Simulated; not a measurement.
**Ta2O5: relaxation and properties**

The task, for Ta2O5: relax cell and atoms, compute bands, density of states and charges and locate the band edges and the effective masses.

Method: DFT r2SCAN, scalar-relativistic, plane waves, PAW.

## (1) The structure to begin with

It takes space group Cm (No. 8, monoclinic). Conventional cell: a = 12.661 Å, b = 6.999 Å, c = 7.162 Å, α = 90.00°, β = 121.89°, γ = 90.00°. Ta (site symmetry 1) has 7 O at 1.92 to 2.14 Å in its first shell of neighbours. Ta (site symmetry m) is surrounded by 5 O at 1.89 to 2.02 Å. Around Ta (site symmetry m) lie 6 O at 1.87 to 2.13 Å. Ta (site symmetry m) is surrounded by 5 O at 1.86 to 2.02 Å. Ta (site symmetry m) is surrounded by 7 O at 1.96 to 2.26 Å. O (site symmetry m) is surrounded by 3 Ta at 2.02 to 2.03 Å. O (site symmetry m) is surrounded by 2 Ta at 1.89 to 1.96 Å. O (site symmetry 1) is surrounded by 3 Ta at 1.98 to 2.14 Å. Only part of the 16 independent sites is listed.

Coordinates:

```xyz
21
Lattice="6.3303 -3.4994 0.0000 6.3303 3.4994 0.0000 -3.7832 0.0000 6.0810" Properties=species:S:1:pos:R:3 pbc="T T T"
Ta    2.7846   -1.8471    5.9887
Ta    9.8839    0.0000    0.1530
Ta    2.7846    1.8471    5.9887
Ta    7.5897    0.0000    2.8723
Ta    1.7383    0.0000    3.4770
Ta   -0.6129    0.0000    5.9502
O    11.8787    0.0000    0.4838
O     9.3225    0.0000    1.9548
O     2.1329   -1.8831    3.9518
O     4.7491   -1.4577    5.8670
O     4.4982   -1.4047    0.1857
O     6.3709    0.0000    4.2951
O     6.8035   -1.3657    1.7546
O     2.7115    0.0000    5.2504
O     2.4557    0.0000    1.7336
O     4.7491    1.4577    5.8670
O     4.4982    1.4047    0.1857
O     6.8035    1.3657    1.7546
O     2.1329    1.8831    3.9518
O    -0.0458    0.0000    4.0040
O    -2.5776    0.0000    5.3522
```

Source of the structure: the Materials Project (structure only).

## (2) A first look at the start

The input, input.yaml:

```yaml
crystal:
  lattice:
    - [6.3302818026, -3.4993525039, 0.0]
    - [6.3302818026, 3.4993525039, 0.0]
    - [-3.7831824217, 0.0, 6.0809999688]
  atoms:
    - { symbol: Ta, position: [0.77813898, 0.25031091, 0.98481918] }
    - { symbol: Ta, position: [0.78820361, 0.78820361, 0.0251664] }
    - { symbol: Ta, position: [0.25031091, 0.77813898, 0.98481918] }
    - { symbol: Ta, position: [0.74062032, 0.74062032, 0.47234404] }
    - { symbol: Ta, position: [0.30816036, 0.30816036, 0.57177829] }
    - { symbol: Ta, position: [0.24397888, 0.24397888, 0.97849452] }
    - { symbol: O, position: [0.96202356, 0.96202356, 0.07956646] }
    - { symbol: O, position: [0.83239466, 0.83239466, 0.3214548] }
    - { symbol: O, position: [0.63172327, 0.09359596, 0.64986082] }
    - { symbol: O, position: [0.8716974, 0.45512843, 0.96481052] }
    - { symbol: O, position: [0.56512729, 0.16371416, 0.03054151] }
    - { symbol: O, position: [0.71427035, 0.71427035, 0.70631622] }
    - { symbol: O, position: [0.81872585, 0.42846196, 0.28852985] }
    - { symbol: O, position: [0.47217312, 0.47217312, 0.86341516] }
    - { symbol: O, position: [0.27915047, 0.27915047, 0.2850848] }
    - { symbol: O, position: [0.45512843, 0.8716974, 0.96481052] }
    - { symbol: O, position: [0.16371416, 0.56512729, 0.03054151] }
    - { symbol: O, position: [0.42846196, 0.81872585, 0.28852985] }
    - { symbol: O, position: [0.09359596, 0.63172327, 0.64986082] }
    - { symbol: O, position: [0.19313415, 0.19313415, 0.6584376] }
    - { symbol: O, position: [0.05941293, 0.05941293, 0.88015357] }
basis:
  ecutwfc: 500
kpoints:
  mp_grid: { grid: [4, 4, 4] }
hamiltonian:
  xc: r2scan
scf:
  occupations: { method: gaussian, width: 0.1 }
output:
  forces: true
  stress: true
  eigenvalues: true
```

Launch:

```bash
dft run input.yaml --threads 4 --pin off --max-ram 10240MiB --backend cpu --events-out ev --progress --plain --runs-dir out
```

Log, shortened:

```text
[...]
SCF converged after 9 iterations
Free energy (F): -68219.373899 eV
[...]
E sigma→0 (E₀):  -68219.373899 eV
Fermi energy:    9.205867 eV
[...]
--- Forces (eV/Å), atoms counted from 1 ---
  atom   1  Ta     0.02356485     0.00097446     0.05545442
  atom   2  Ta    -0.01337173    -0.00000000     0.02010913
  atom   3  Ta     0.02356485    -0.00097446     0.05545442
  atom   4  Ta    -0.09170499     0.00000000    -0.05703629
  atom   5  Ta    -0.06005138    -0.00000000     0.06976107
  atom   6  Ta     0.05370298     0.00000000     0.02144219
  atom   7  O      0.00683185     0.00000000    -0.03904954
  atom   8  O     -0.04440800     0.00000000    -0.09165402
[...]
--- Stress (GPa, compression-positive) ---
       -1.196252      -0.000000       0.163905
       -0.000000      -1.212640       0.000000
        0.163898       0.000000      -1.244413
  P = ⅓ Tr σ = -1.2178 GPa (-12.178 kbar)
--- Band table (eV; the first three rows and the last of 24) ---
[...]
```

Wall time 80 s (4 threads of Intel Xeon at 2.50GHz (Skylake/Cascade Lake), shared host); peak memory 1.7 GiB.

Read-out: pressure -1.2 GPa, largest force 0.17 eV/Å, gap on this mesh 3.63 eV.

## (3) Full relaxation

input.yaml, as its differences from that of step 2:

```diff
@@ -34,3 +34,3 @@
 scf:
-  occupations: { method: gaussian, width: 0.1 }
+  occupations: { method: gaussian, width: 0.02 }
 output:
@@ -39 +39,6 @@
   eigenvalues: true
+relax:
+  adjacent_minimum: "off"
+  f_tol: 0.005
+  max_steps: 80
+  cell: { stress_tol: 0.05 }
```

Launch:

```bash
dft run input.yaml --threads 4 --pin off --max-ram 10240MiB --backend cpu --events-out ev --progress --plain --runs-dir out
```

Log:

```text
Warning: RAYON_NUM_THREADS=4 ignored (pool sized by the plan → 4); use --threads N
Engine: dft, x86_64-unknown-linux-gnu
Pseudopotentials: kind: paw
Pseudopotential: Ta, paw, valence charge 13, recommended cutoff 500 eV (meta_gga), Ta.paw
Pseudopotential: O, paw, valence charge 6, recommended cutoff 500 eV (meta_gga), O.paw
Functional definition: r2SCAN
  parameter k0 = 0.174
  parameter k1 = 0.065
  parameter a1 = 4.9479
  exchange = r2scan_x(k0 = k0, k1 = k1, a1 = a1)
  correlation = r2scan_c
Crystal: 21 atoms, lattice volume = 269.411 Å³
Basis set: ecut = 500 eV, 6829 PW (Γ), exchange–correlation on 216×216×216 points (64 copies of the dense FFT grid, shifted against one another)
Bands: 105, of which v1, the nominal top of the filled ones, is band 84 counted from 1 (83 counted from 0)
Symmetry: 2 space group operations
Space group: Cm (ITA 8), of the structure as read, at distance tolerance 6.5e-5 Å
k-points: 24 of 64 (time reversal used)
Non-local potential: Ta, projectors of the file, l = 0: 3, l = 1: 2, l = 2: 2, l = 3: 1
Non-local potential: O, projectors of the file, l = 0: 2, l = 1: 2, l = 2: 1
PAW form: soft (Blöchl's): semilocal exchange-correlation on the pseudo side does not see the compensation charge
PAW frozen core: Ta, regenerated for the run's functional (the file was generated under x = pbe(κ = 0.804, μ = 0.2195149727645171), c = pbe(β = 0.06672455060314922))
PAW frozen core: O, regenerated for the run's functional (the file was generated under x = pbe(κ = 0.804, μ = 0.2195149727645171), c = pbe(β = 0.06672455060314922))
PAW one-centre angular grid: Ta, 590 points (default); XC on 160 Gauss nodes
PAW one-centre angular grid: O, 302 points (default); XC on 160 Gauss nodes
Initial density: superposition of atomic densities (neutral atoms: chi_scale 0, normalization atom), corrected by the library's trained network
Initial wavefunctions: pseudopotential atomic-orbital guess
Functional: x = r2scan, c = r2scan; τ floored in thin density (d = 2e-4 eV/Å³)
SCF iter   1: F=—  HF=-68219.063387 eV  |F-HF|=—  |Δ(HF+E_count)|=         —  Δρ=1.19e-2  dr2=4.06e-1  dr2_τ=1.43e0  ethr=1.77e-3  ⟨swp⟩=7.0  Hψ=9704  notcnv=0  defer=129
preconditioner: auto → Resta (q_TF=auto, 2.522 Å⁻¹)  ε∞=5.0  [insulator: Δε(μ)=3.857 eV  Ē_g=12.446 eV  σ=0.020 eV  W_gap=1.00  n_scr=64 (ndim 8)  ℏωp=24.8 eV  f_vac=0.149  D(μ)=0.00/eV (n_scr^D=0)  ε∞_Penn≈5.0]
SCF iter   2: F=—  HF=-68219.367507 eV  |F-HF|=—  |Δ(HF+E_count)|=   3.04e-1  Δρ=5.97e-3  dr2=3.96e-2  dr2_τ=2.02e-2  ethr=2.42e-4  ⟨swp⟩=2.0  Hψ=4485  notcnv=0  defer=363
SCF iter   3: F=—  HF=-68219.372974 eV  |F-HF|=—  |Δ(HF+E_count)|=   5.47e-3  Δρ=2.60e-3  dr2=1.09e-2  dr2_τ=1.29e-3  ethr=2.36e-5  ⟨swp⟩=2.7  Hψ=3663  notcnv=0  defer=363
SCF iter   4: F=—  HF=-68219.374012 eV  |F-HF|=—  |Δ(HF+E_count)|=   1.04e-3  Δρ=5.64e-4  dr2=6.52e-4  dr2_τ=1.38e-4  ethr=6.51e-6  ⟨swp⟩=2.0  Hψ=3558  notcnv=0  defer=363
SCF iter   5: F=—  HF=-68219.374024 eV  |F-HF|=—  |Δ(HF+E_count)|=   1.22e-5  Δρ=1.94e-4  dr2=9.88e-5  dr2_τ=1.32e-5  ethr=3.88e-7  ⟨swp⟩=2.0  Hψ=3592  notcnv=0  defer=363
SCF iter   6: F=—  HF=-68219.373893 eV  |F-HF|=—  |Δ(HF+E_count)|=   1.31e-4  Δρ=7.19e-5  dr2=1.70e-5  dr2_τ=1.59e-6  ethr=5.88e-8  ⟨swp⟩=2.0  Hψ=3679  notcnv=0  defer=363
SCF iter   7: F=—  HF=-68219.373898 eV  |F-HF|=—  |Δ(HF+E_count)|=   5.59e-6  Δρ=4.01e-5  dr2=4.35e-6  dr2_τ=5.36e-7  ethr=1.01e-8  ⟨swp⟩=2.0  Hψ=3480  notcnv=0  defer=363
SCF iter   8: F=—  HF=-68219.373898 eV  |F-HF|=—  |Δ(HF+E_count)|=   2.18e-8  Δρ=1.31e-5  dr2=6.36e-7  dr2_τ=5.41e-8  ethr=2.59e-9  ⟨swp⟩=2.0  Hψ=3604  notcnv=0  defer=363
SCF iter   9: F=-68219.373899 eV  HF=-68219.373899 eV  |F-HF|=7.10e-8  |Δ(HF+E_count)|=   4.23e-7  Δρ=5.00e-6  dr2=9.94e-8  dr2_τ=8.38e-9  ethr=5.95e-11  ⟨swp⟩=13.5  Hψ=12486  notcnv=0
SCF 1 converged in 9 iterations: F = -68219.373899 eV  dr2 = 9.94e-8
relax step   1: F+E_penalty+E_count = -68219.37389865 eV  Δ(F+E_penalty+E_count) = +0.000e0 eV  max|allowed force component| = 1.710e-1 eV/Å  Δτ_max = 0.0000 Å  P = -1.218 GPa  Ω = 269.411 Å³  (9 SCF iters, dr2 threshold 1.00e-7 eV, accepted)
[... from here on, the SCF cycles and remarks between the steps are left out ...]
relax step   2: F+E_penalty+E_count = -68219.38019218 eV  Δ(F+E_penalty+E_count) = -6.294e-3 eV  max|allowed force component| = 3.205e-2 eV/Å  Δτ_max = 0.0057 Å  P = +0.172 GPa  Ω = 268.089 Å³  energy of the carried Pulay correction = +7.196e-4 eV  (6 SCF iters, dr2 threshold 2.10e-6 eV, accepted)
relax step   3: F+E_penalty+E_count = -68219.38037276 eV  Δ(F+E_penalty+E_count) = -1.806e-4 eV  max|allowed force component| = 2.638e-2 eV/Å  Δτ_max = 0.0028 Å  P = +0.022 GPa  Ω = 268.280 Å³  energy of the carried Pulay correction = +6.152e-4 eV  (5 SCF iters, dr2 threshold 8.28e-8 eV, accepted)
relax step   4: F+E_penalty+E_count = -68219.38028496 eV  Δ(F+E_penalty+E_count) = +8.781e-5 eV  max|allowed force component| = 2.604e-2 eV/Å  Δτ_max = 0.0048 Å  P = -0.000 GPa  Ω = 268.389 Å³  energy of the carried Pulay correction = +5.559e-4 eV  (7 SCF iters, dr2 threshold 4.35e-8 eV, rejected (line search))
relax step   5: F+E_penalty+E_count = -68219.38044426 eV  Δ(F+E_penalty+E_count) = -7.149e-5 eV  max|allowed force component| = 1.300e-2 eV/Å  Δτ_max = 0.0024 Å  P = -0.022 GPa  Ω = 268.391 Å³  energy of the carried Pulay correction = +5.550e-4 eV  (9 SCF iters, accepted)
relax step   6: F+E_penalty+E_count = -68219.38048846 eV  Δ(F+E_penalty+E_count) = -4.421e-5 eV  max|allowed force component| = 3.591e-3 eV/Å  Δτ_max = 0.0017 Å  P = -0.001 GPa  Ω = 268.376 Å³  energy of the carried Pulay correction = +5.634e-4 eV  (6 SCF iters, dr2 threshold 1.06e-8 eV, accepted)
relax step   7: F+E_penalty+E_count = -68219.37994354 eV  Δ(F+E_penalty+E_count) = +5.449e-4 eV  max|allowed force component| = 3.624e-3 eV/Å  Δτ_max = 0.0000 Å  P = +0.001 GPa  Ω = 268.376 Å³  stress off target by 4.48e-3 GPa  SCF on the basis re-selected at this cell (its energy is not comparable with the rows above)  (5 SCF iters)
basis re-selected at this cell: Δ(F+E_penalty+E_count) = +5.449e-4 eV, ΔP = +0.002 GPa vs the last step (what re-selecting the basis moved, of the pressure what is left beyond the Pulay correction that the steps carried, after the strain that the cell walked since its last selection, with what the two solves' SCF thresholds leave and, on support functions, any second-order correction that the steps lacked; it is no measure of the basis error at this ecutwfc). This SCF's stress stands 4.48e-3 GPa from its target on what of the cell is left free (relax.cell.stress_tol is 5.00e-2 GPa) and its largest allowed force component is 3.62e-3 eV/Å (relax.f_tol is 5.00e-3 eV/Å): within both
SCF converged after 5 iterations
Free energy (F): -68219.379944 eV
Harris-Foulkes:  -68219.379944 eV  (|F-HF|=1.02e-10)
Internal energy: -68219.379944 eV  (E = F + TS)
E sigma→0 (E₀):  -68219.379944 eV
Fermi energy:    9.265607 eV
--- Per-component energies (eV) ---
  E_band       = -1628.302550
  E_kinetic    = 4831.729647
  E_local      = -13304.491677  (includes V_loc(G=0)·N_el)
  E_nonlocal   = 796.846274
  E_hartree    = 5034.491340
  E_xc         = -2323.981838
  E_vxc        = -2910.144866  (∫ρ·V_xc dr)
  E_paw        = -52939.413579  (= ΣΔE_a)
  E_vpaw       = -1279.078555  (= ΣTr[D̂ρ^β])
  E_aug_tail   = 0.015654  (compensation charges beyond the density's cutoff)
  E_vtau       = 167.838711  (kinetic-family band-sum trace: ∫τ·v_τ [+ j·A + Jᵃ·Aᵃ] dr)
  E_ewald      = -10309.558968
  E_core_change = -5.016795  (= ΣΔE_core)
  E_smearing   = -0.000000  (= −TS)
  E_closure    = 0.000000  (closes the sum)
  Σ components = -68219.379944   (vs F -68219.379944, Δ=0.00e0)
--- Forces (eV/Å), atoms counted from 1 ---
  atom   1  Ta     0.00129071    -0.00028159     0.00217679
  atom   2  Ta    -0.00141854    -0.00000000    -0.00362339
  atom   3  Ta     0.00129071     0.00028159     0.00217679
  atom   4  Ta    -0.00218664     0.00000000    -0.00042613
  atom   5  Ta    -0.00268366    -0.00000000     0.00138807
  atom   6  Ta     0.00106685     0.00000000    -0.00322069
  atom   7  O      0.00031496    -0.00000000     0.00026489
  atom   8  O      0.00087159    -0.00000000    -0.00055766
  atom   9  O      0.00027483    -0.00011358     0.00072879
  atom  10  O      0.00108907     0.00055425    -0.00011377
  atom  11  O     -0.00036521     0.00061193    -0.00004260
  atom  12  O     -0.00021316    -0.00000000     0.00198924
  atom  13  O     -0.00059624    -0.00000426    -0.00043236
  atom  14  O     -0.00056046     0.00000000     0.00003512
  atom  15  O      0.00089716    -0.00000000    -0.00058189
  atom  16  O      0.00108907    -0.00055425    -0.00011377
  atom  17  O     -0.00036521    -0.00061193    -0.00004260
  atom  18  O     -0.00059624     0.00000426    -0.00043236
  atom  19  O      0.00027483     0.00011358     0.00072879
  atom  20  O      0.00032188    -0.00000000     0.00083986
  atom  21  O      0.00017898     0.00000000    -0.00072885
  max |Σ_I F_I| component: 2.47e-5 eV/Å
--- Stress (GPa, compression-positive) ---
        0.003329       0.000000      -0.002827
        0.000000       0.002618      -0.000000
       -0.002836      -0.000000      -0.002511
  P = ⅓ Tr σ = 0.0011 GPa (0.011 kbar)
--- Band table (eV; the first three rows and the last of 24) ---
  k-point 0: bands = ["-61.9338", "-61.9204", "-61.9145", "-61.8051", "-61.6392", "-61.5237", "-28.0891", "-27.8987", "-27.8927", "-27.8821", "-27.8362", "-27.7915", "-27.7477", "-27.7243", "-27.6706", "-27.6651", "-27.6412", "-27.6250", "-27.5855", "-27.4529", "-27.4469", "-27.4235", "-27.4127", "-27.3392", "-12.2727", "-11.1347", "-10.9692", "-10.7636", "-10.6427", "-10.5845", "-10.3913", "-10.1855", "-10.1417", "-9.8917", "-9.7943", "-9.6777", "-9.5448", "-9.4004", "-8.8786", "1.4380", "1.4698", "1.8008", "1.9308", "2.0617", "2.2108", "2.3073", "2.4871", "2.4914", "2.7418", "2.8316", "2.9729", "3.1802", "3.4757", "3.5691", "4.1025", "4.2016", "4.3592", "4.3853", "4.6168", "4.8133", "4.8162", "4.9042", "5.0600", "5.1816", "5.2599", "5.3950", "5.5944", "5.6352", "5.7736", "5.8711", "5.9687", "6.0413", "6.0981", "6.1328", "6.3216", "6.4534", "6.6332", "6.6355", "6.7212", "6.7772", "6.9308", "7.0023", "7.1816", "7.3589", "11.2595", "11.4226", "11.7921", "11.8880", "12.1035", "12.1716", "12.3720", "12.4390", "12.7114", "12.7202", "13.1598", "13.2727", "13.7155", "13.9893", "14.1186", "14.1457", "14.3456", "14.3985", "14.7236", "14.8714", "15.1189"]
[... 3 lines left out ...]
--- Relaxed structure (6 steps of the walk, 5 accepted, 1 SCFs on fresh bases) ---
  F+E_penalty+E_count = -68219.37994354 eV   max|allowed force component| = 3.624e-3 eV/Å   (the final SCF, on the basis selected at the relaxed cell)
  cell:  # Å, volume = 268.3756 Å³
    - [6.3230220436000755, -3.4943612527617307, 0.00412049328124754]
    - [6.3230220436000755, 3.4943612527617307, 0.004120493281247542]
    - [-3.774885522164275, 2.2687489734043724e-18, 6.070782431768778]
  atoms:
    - { symbol: Ta, position: [0.7783278764067625, 0.25022682150976816, 0.9845547708413237] }
    - { symbol: Ta, position: [0.7882257621462645, 0.7882257621462645, 0.02506306992097963] }
    - { symbol: Ta, position: [0.25022682150976816, 0.7783278764067625, 0.9845547708413237] }
    - { symbol: Ta, position: [0.7399476681847479, 0.7399476681847479, 0.47143537165949095] }
    - { symbol: Ta, position: [0.3085687240361898, 0.3085687240361898, 0.5727234035874235] }
    - { symbol: Ta, position: [0.24436018523475292, 0.24436018523475292, 0.9793590832300278] }
    - { symbol: O, position: [0.9619848199162931, 0.9619848199162931, 0.07940459692790042] }
    - { symbol: O, position: [0.831976368971867, 0.831976368971867, 0.3208541787930415] }
    - { symbol: O, position: [0.6317216492001815, 0.09376024375102676, 0.6499050670691213] }
    - { symbol: O, position: [0.8713652006982022, 0.4553473681676964, 0.9647464105488914] }
    - { symbol: O, position: [0.5648750170797341, 0.16384131178988637, 0.030690865453035218] }
    - { symbol: O, position: [0.7143190169557527, 0.7143190169557527, 0.7059795926517298] }
    - { symbol: O, position: [0.8180968424213417, 0.4283936108095194, 0.2880466515871678] }
    - { symbol: O, position: [0.47239699488424775, 0.47239699488424775, 0.8639867326797043] }
    - { symbol: O, position: [0.27910056011152107, 0.27910056011152107, 0.28566956632473045] }
    - { symbol: O, position: [0.4553473681676964, 0.8713652006982022, 0.9647464105488914] }
    - { symbol: O, position: [0.16384131178988637, 0.5648750170797341, 0.030690865453035218] }
    - { symbol: O, position: [0.4283936108095194, 0.8180968424213417, 0.2880466515871678] }
    - { symbol: O, position: [0.09376024375102676, 0.6317216492001815, 0.6499050670691213] }
    - { symbol: O, position: [0.19363494637927148, 0.19363494637927148, 0.6588256924473638] }
    - { symbol: O, position: [0.059675631344974334, 0.059675631344974334, 0.8801468007785307] }
```

Wall time 9.6 min (4 threads of Intel Xeon at 2.50GHz (Skylake/Cascade Lake), shared host); peak memory 1.9 GiB.

Relaxation path:

| step | E - E(step 1) (eV/cell) | largest force component (eV/Å) | pressure (GPa) | volume (Å³) |
| --- | --- | --- | --- | --- |
| 1 | 0.0000 | 0.1710 | -1.22 | 269.41 |
| 2 | -0.0063 | 0.0320 | 0.17 | 268.09 |
| 3 | -0.0065 | 0.0264 | 0.02 | 268.28 |
| 4 | -0.0064 | 0.0260 | 0.00 | 268.39 |
| 5 | -0.0065 | 0.0130 | -0.02 | 268.39 |
| 6 | -0.0066 | 0.0036 | 0.00 | 268.38 |
| 7 | -0.0060 | 0.0036 | 0.00 | 268.38 |

Step 1 is the start. Step 7 repeats the geometry before it on a plane-wave basis chosen anew for that cell, so its energy need not be comparable with the rows above. Step 4 was tried and not accepted.

|  | before | after | change |
| --- | --- | --- | --- |
| a (Å) | 7.233 | 7.224 | -0.1 % |
| b (Å) | 7.233 | 7.224 | -0.1 % |
| c (Å) | 7.162 | 7.149 | -0.2 % |
| α (°) | 117.54 | 117.50 | 0.0 % |
| β (°) | 117.54 | 117.50 | 0.0 % |
| γ (°) | 57.87 | 57.85 | 0.0 % |
| volume (Å³/atom) | 12.83 | 12.78 | -0.4 % |
| shortest distance (Å) | 1.860 | 1.853 | -0.4 % |
| space group (0.01 Å) | Cm | Cm | same |

The run keeps the 2 symmetry operations of the start, so it could not have lowered the symmetry.

(Continued in part 2 of 3.)
